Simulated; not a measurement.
**GaPHCl (triplet): B2PLYP, PBE-QIDH, RPA-PBE over vertical spin and charge gaps, cc-pVDZ**

How well do these functionals follow the top wave-function level for GaPHCl (triplet) over vertical spin and charge gaps?

Program: an electronic-structure code, Gaussian basis. Level of theory: cc-pVDZ, all electrons in the functionals, frozen cores in the correlation of double hybrids and RPA. These are calculated values, not measurements.

Plan: B2PLYP, PBE-QIDH, RPA-PBE, at charge 0, triplet; charge 0, singlet; charge 0, quintet; charge 1, doublet; charge 1, quartet (not every functional at every point).

5 further runs of the same task are left out: 1 for a known fault of the program, 4 set aside as unsound or not needed. Runs told in other sessions of the task aren't counted.

## 1. What is computed

The geometry is a PBE0/def2-TZVP stationary point (not a proven minimum). No spin-orbit coupling is included. The filled d shell of Ga may be among the frozen orbitals whatever the setting's name suggests.

4 atoms, charge 0, spin multiplicity 3.

Atoms are counted from 1 here; the program's logs count them from 0.

Bond lengths: Cl1–Ga2 2.184 Å, Ga2–P3 2.412 Å, P3–H4 1.425 Å. Angles: Cl1–Ga2–P3 113.4°, Ga2–P3–H4 92.1°.

No dispersion term is added.

The geometry shown and the zero of energy belong to the point charge 0, triplet. The yardstick, UCCSDT(Q), and other wave-function levels (R restricted, U unrestricted, valence and pair active spaces) come from earlier runs.

## 2. B2PLYP, charge 0, triplet

Contents of in.yaml:

```yaml
crystal:
  periodic: [false, false, false]
  atoms:
    - {symbol: Cl, position_ang: [0.000000, -0.625051, 1.817798]}
    - {symbol: Ga, position_ang: [0.000000, 0.609865, 0.016318]}
    - {symbol: P, position_ang: [0.000000, -0.673793, -2.025381]}
    - {symbol: H, position_ang: [0.000000, 0.504215, -2.828036]}
basis:
  gaussian: {orbitals: cc-pVDZ}
magnetization: {spin_polarized: true, initial_magnetization: 2}
hamiltonian: {xc: {name: B2PLYP}}
correlation: {electrons: outside_noble_gas}
```

Command:

```sh
$ dft run in.yaml --threads 1 --pin off --events-out ev --progress --plain --max-ram 4096MiB --backend cpu
```

The program printed:

```text
Functional definition: B2PLYP
  name "B2PLYP"
  cite "Grimme, J. Chem. Phys. 124, 034108 (2006) doi:10.1063/1.2148954"
  cite "Becke, Phys. Rev. A 38, 3098 (1988) doi:10.1103/PhysRevA.38.3098"
  cite "Lee, Yang & Parr, Phys. Rev. B 37, 785 (1988) doi:10.1103/PhysRevB.37.785"
  parameter a = 0.53
  parameter c = 0.27
  exchange = (1 - a)*b88_x + a*exact_x
  correlation = (1 - c)*lyp_c + c*(mp2_os + mp2_ss)
756 factors; integrals over basis functions are off by at most 5.9e-4 eV
mean field evaluation 1: about -74182.7539 eV, gradient 1.0e1 eV
mean field evaluation 2: about -74182.7661 eV, gradient 1.0e1 eV
mean field evaluation 4: about -74183.6525 eV, gradient 1.0e0 eV
mean field evaluation 8: about -74183.6762 eV, gradient 3.7e-2 eV
mean field evaluation 16: about -74183.6762 eV, gradient 1.1e-4 eV
mean field -74183.67621702 eV, -2726.1998174736 hartree, gradient 5.3e-6 eV, S^2 2.019975; 0 other end points of the search recorded, 0 dependent functions left out
24 core orbitals not correlated: weight in the atoms' cores, before any rotation towards them, 0.969 or more for the frozen orbitals, at most 0.033 for the correlated occupied ones
reference -74183.67635808 eV, -2726.1998226575 hartree; 9, 7 occupied and 35, 37 virtual orbitals, 756 factors
second order -9.30446476 eV of doubles, -0.00000000 eV of singles
Total energy: -74186.18856356 eV, -2726.2921445062 hartree
```

It took 3.6 s on 1 thread of AMD EPYC 7R13, shared host.

From the report: ⟨S²⟩ of the determinant 2.020 (pure triplet: 2.00).

## 3. B2PLYP, charge 0, singlet

in.yaml: that of step 2 with these lines changed.

```diff
@@ -9,3 +9,3 @@
   gaussian: {orbitals: cc-pVDZ}
-magnetization: {spin_polarized: true, initial_magnetization: 2}
+magnetization: {spin_polarized: true, initial_magnetization: 0}
 hamiltonian: {xc: {name: B2PLYP}}
```

Same command.

The program printed:

```text
Functional definition: B2PLYP
  name "B2PLYP"
  cite "Grimme, J. Chem. Phys. 124, 034108 (2006) doi:10.1063/1.2148954"
  cite "Becke, Phys. Rev. A 38, 3098 (1988) doi:10.1103/PhysRevA.38.3098"
  cite "Lee, Yang & Parr, Phys. Rev. B 37, 785 (1988) doi:10.1103/PhysRevB.37.785"
  parameter a = 0.53
  parameter c = 0.27
  exchange = (1 - a)*b88_x + a*exact_x
  correlation = (1 - c)*lyp_c + c*(mp2_os + mp2_ss)
756 factors; integrals over basis functions are off by at most 5.9e-4 eV
mean field evaluation 1: about -74181.1350 eV, gradient 1.5e1 eV
mean field evaluation 2: about -74181.1459 eV, gradient 1.5e1 eV
mean field evaluation 4: about -74183.0112 eV, gradient 2.4e0 eV
mean field evaluation 8: about -74183.0614 eV, gradient 6.4e-2 eV
mean field evaluation 16: about -74183.0615 eV, gradient 3.3e-5 eV
mean field evaluation 32: about -74183.5495 eV, gradient 7.4e-2 eV
mean field evaluation 64: about -74183.0615 eV, gradient 1.4e-3 eV
mean field evaluation 96: about -74183.5494 eV, gradient 5.5e-2 eV
mean field -74183.54970363 eV, -2726.1951681925 hartree, gradient 1.6e-6 eV, S^2 1.019058; 6 other end points of the search recorded, 0 dependent functions left out
24 core orbitals not correlated: weight in the atoms' cores, before any rotation towards them, 0.970 or more for the frozen orbitals, at most 0.033 for the correlated occupied ones
reference -74183.54984462 eV, -2726.1951733739 hartree; 8, 8 occupied and 36, 36 virtual orbitals, 756 factors
second order -9.25084725 eV of doubles, -0.00000000 eV of singles
Total energy: -74186.04757338 eV, -2726.2869632127 hartree
```

It took 20 s on 1 thread of AMD EPYC 7R13, shared host; peak memory 0.26 GiB.

From the report: ⟨S²⟩ of the determinant 1.019 (pure singlet: 0.00). The determinant of B2PLYP (⟨S²⟩ 1.02) is far from a pure spin state, so its energy mixes those of several spin states; that is harmless only where they are near-degenerate.

From charge 0, triplet: +0.141 eV.

## 4. B2PLYP, charge 0, quintet

in.yaml: that of step 3 with these lines changed.

```diff
@@ -9,3 +9,3 @@
   gaussian: {orbitals: cc-pVDZ}
-magnetization: {spin_polarized: true, initial_magnetization: 0}
+magnetization: {spin_polarized: true, initial_magnetization: 4}
 hamiltonian: {xc: {name: B2PLYP}}
```

The command is unchanged.

The program printed:

```text
Functional definition: B2PLYP
  name "B2PLYP"
  cite "Grimme, J. Chem. Phys. 124, 034108 (2006) doi:10.1063/1.2148954"
  cite "Becke, Phys. Rev. A 38, 3098 (1988) doi:10.1103/PhysRevA.38.3098"
  cite "Lee, Yang & Parr, Phys. Rev. B 37, 785 (1988) doi:10.1103/PhysRevB.37.785"
  parameter a = 0.53
  parameter c = 0.27
  exchange = (1 - a)*b88_x + a*exact_x
  correlation = (1 - c)*lyp_c + c*(mp2_os + mp2_ss)
756 factors; integrals over basis functions are off by at most 5.9e-4 eV
mean field evaluation 1: about -74178.3161 eV, gradient 8.1e0 eV
mean field evaluation 2: about -74178.3364 eV, gradient 8.1e0 eV
mean field evaluation 4: about -74179.0963 eV, gradient 2.0e0 eV
mean field evaluation 8: about -74179.1620 eV, gradient 1.2e-1 eV
mean field evaluation 16: about -74179.1626 eV, gradient 3.9e-4 eV
mean field -74179.16257405 eV, -2726.0339441542 hartree, gradient 2.0e-6 eV, S^2 6.011886; 0 other end points of the search recorded, 0 dependent functions left out
24 core orbitals not correlated: weight in the atoms' cores, before any rotation towards them, 0.965 or more for the frozen orbitals, at most 0.041 for the correlated occupied ones
reference -74179.16271520 eV, -2726.0339493413 hartree; 10, 6 occupied and 34, 38 virtual orbitals, 756 factors
second order -8.60610104 eV of doubles, -0.00000000 eV of singles
Total energy: -74181.48636248 eV, -2726.1193418039 hartree
```

It took 4.1 s on 1 thread of AMD EPYC 7R13, shared host.

From the report: ⟨S²⟩ of the determinant 6.012 (pure quintet: 6.00).

From charge 0, triplet: +4.702 eV.

## 5. B2PLYP, charge 1, doublet

in.yaml: that of step 4 with these lines changed.

```diff
@@ -9,3 +9,4 @@
   gaussian: {orbitals: cc-pVDZ}
-magnetization: {spin_polarized: true, initial_magnetization: 4}
+total_charge: 1
+magnetization: {spin_polarized: true, initial_magnetization: 1}
 hamiltonian: {xc: {name: B2PLYP}}
```

The command is unchanged.

The program printed:

```text
Functional definition: B2PLYP
  name "B2PLYP"
  cite "Grimme, J. Chem. Phys. 124, 034108 (2006) doi:10.1063/1.2148954"
  cite "Becke, Phys. Rev. A 38, 3098 (1988) doi:10.1103/PhysRevA.38.3098"
  cite "Lee, Yang & Parr, Phys. Rev. B 37, 785 (1988) doi:10.1103/PhysRevB.37.785"
  parameter a = 0.53
  parameter c = 0.27
  exchange = (1 - a)*b88_x + a*exact_x
  correlation = (1 - c)*lyp_c + c*(mp2_os + mp2_ss)
756 factors; integrals over basis functions are off by at most 5.9e-4 eV
mean field evaluation 1: about -74172.5752 eV, gradient 2.1e1 eV
mean field evaluation 2: about -74172.5960 eV, gradient 2.1e1 eV
mean field evaluation 4: about -74175.6200 eV, gradient 2.1e0 eV
mean field evaluation 8: about -74175.6709 eV, gradient 1.6e-1 eV
mean field evaluation 16: about -74175.6762 eV, gradient 1.1e-2 eV
mean field evaluation 32: about -74175.6359 eV, gradient 4.6e-1 eV
mean field -74175.67623272 eV, -2725.9058234732 hartree, gradient 5.2e-6 eV, S^2 0.791317; 3 other end points of the search recorded, 0 dependent functions left out
24 core orbitals not correlated: weight in the atoms' cores, before any rotation towards them, 0.986 or more for the frozen orbitals, at most 0.016 for the correlated occupied ones
reference -74175.67637457 eV, -2725.9058286862 hartree; 8, 7 occupied and 36, 37 virtual orbitals, 756 factors
second order -9.49137122 eV of doubles, -0.00000000 eV of singles
Total energy: -74178.23904480 eV, -2726.0000050801 hartree
```

Run time: 9 s. Hardware: 1 thread of AMD EPYC 7R13, shared host; peak memory 0.25 GiB.

From the report: ⟨S²⟩ of the determinant 0.791 (pure doublet: 0.75).

From charge 0, triplet: +7.950 eV.

## 6. B2PLYP, charge 1, quartet

in.yaml: that of step 5 with these lines changed.

```diff
@@ -10,3 +10,3 @@
 total_charge: 1
-magnetization: {spin_polarized: true, initial_magnetization: 1}
+magnetization: {spin_polarized: true, initial_magnetization: 3}
 hamiltonian: {xc: {name: B2PLYP}}
```

Same command.

The program printed:

```text
Functional definition: B2PLYP
  name "B2PLYP"
  cite "Grimme, J. Chem. Phys. 124, 034108 (2006) doi:10.1063/1.2148954"
  cite "Becke, Phys. Rev. A 38, 3098 (1988) doi:10.1103/PhysRevA.38.3098"
  cite "Lee, Yang & Parr, Phys. Rev. B 37, 785 (1988) doi:10.1103/PhysRevB.37.785"
  parameter a = 0.53
  parameter c = 0.27
  exchange = (1 - a)*b88_x + a*exact_x
  correlation = (1 - c)*lyp_c + c*(mp2_os + mp2_ss)
756 factors; integrals over basis functions are off by at most 5.9e-4 eV
mean field evaluation 1: about -74170.7423 eV, gradient 2.0e1 eV
mean field evaluation 2: about -74170.7676 eV, gradient 2.0e1 eV
mean field evaluation 4: about -74173.7065 eV, gradient 3.2e0 eV
mean field evaluation 8: about -74173.8715 eV, gradient 2.2e-1 eV
mean field evaluation 16: about -74173.8750 eV, gradient 3.9e-3 eV
mean field evaluation 32: about -74173.2017 eV, gradient 4.6e0 eV
mean field -74173.87497963 eV, -2725.8396286433 hartree, gradient 3.3e-6 eV, S^2 3.764987; 6 other end points of the search recorded, 0 dependent functions left out
24 core orbitals not correlated: weight in the atoms' cores, before any rotation towards them, 0.978 or more for the frozen orbitals, at most 0.022 for the correlated occupied ones
reference -74173.87512219 eV, -2725.8396338820 hartree; 9, 6 occupied and 35, 38 virtual orbitals, 756 factors
second order -8.58318608 eV of doubles, -0.00000000 eV of singles
Total energy: -74176.19258243 eV, -2725.9247989750 hartree
```

Run time: 9 s. Hardware: 1 thread of AMD EPYC 7R13, shared host; peak memory 0.27 GiB.

From the report: ⟨S²⟩ of the determinant 3.765 (pure quartet: 3.75).

From charge 0, triplet: +9.996 eV.

## 7. PBE-QIDH, charge 0, triplet

in.yaml: that of step 6 with these lines changed.

```diff
@@ -9,5 +9,4 @@
   gaussian: {orbitals: cc-pVDZ}
-total_charge: 1
-magnetization: {spin_polarized: true, initial_magnetization: 3}
-hamiltonian: {xc: {name: B2PLYP}}
+magnetization: {spin_polarized: true, initial_magnetization: 2}
+hamiltonian: {xc: {name: PBE-QIDH}}
 correlation: {electrons: outside_noble_gas}
```

Launched as before.

The program printed:

```text
Functional definition: PBE-QIDH
  name "PBE-QIDH"
  cite "Brémond, Sancho-García, Pérez-Jiménez & Adamo, J. Chem. Phys. 141, 031101 (2014) doi:10.1063/1.4890314"
  cite "Perdew, Burke & Ernzerhof, Phys. Rev. Lett. 77, 3865 (1996) doi:10.1103/PhysRevLett.77.3865"
  parameter a = 3^(-1/3)
  parameter c = 1/3
  exchange = (1 - a)*pbe_x + a*exact_x
  correlation = (1 - c)*pbe_c + c*(mp2_os + mp2_ss)
756 factors; integrals over basis functions are off by at most 5.9e-4 eV
mean field evaluation 1: about -74170.4187 eV, gradient 1.0e1 eV
mean field evaluation 2: about -74170.4339 eV, gradient 1.0e1 eV
mean field evaluation 4: about -74171.4083 eV, gradient 1.3e0 eV
mean field evaluation 8: about -74171.4526 eV, gradient 6.3e-2 eV
mean field evaluation 16: about -74171.4528 eV, gradient 7.5e-4 eV
mean field -74171.45278648 eV, -2725.7506146867 hartree, gradient 4.6e-6 eV, S^2 2.027401; 0 other end points of the search recorded, 0 dependent functions left out
24 core orbitals not correlated: weight in the atoms' cores, before any rotation towards them, 0.979 or more for the frozen orbitals, at most 0.024 for the correlated occupied ones
reference -74171.45279677 eV, -2725.7506150649 hartree; 9, 7 occupied and 35, 37 virtual orbitals, 756 factors
second order -8.50628118 eV of doubles, -0.00000000 eV of singles
Total energy: -74174.28822383 eV, -2725.8548150874 hartree
```

Run time: 3.9 s. Hardware: 1 thread of AMD EPYC 7R13, shared host.

From the report: ⟨S²⟩ of the determinant 2.027 (pure triplet: 2.00).

[end of part 1 of 2]
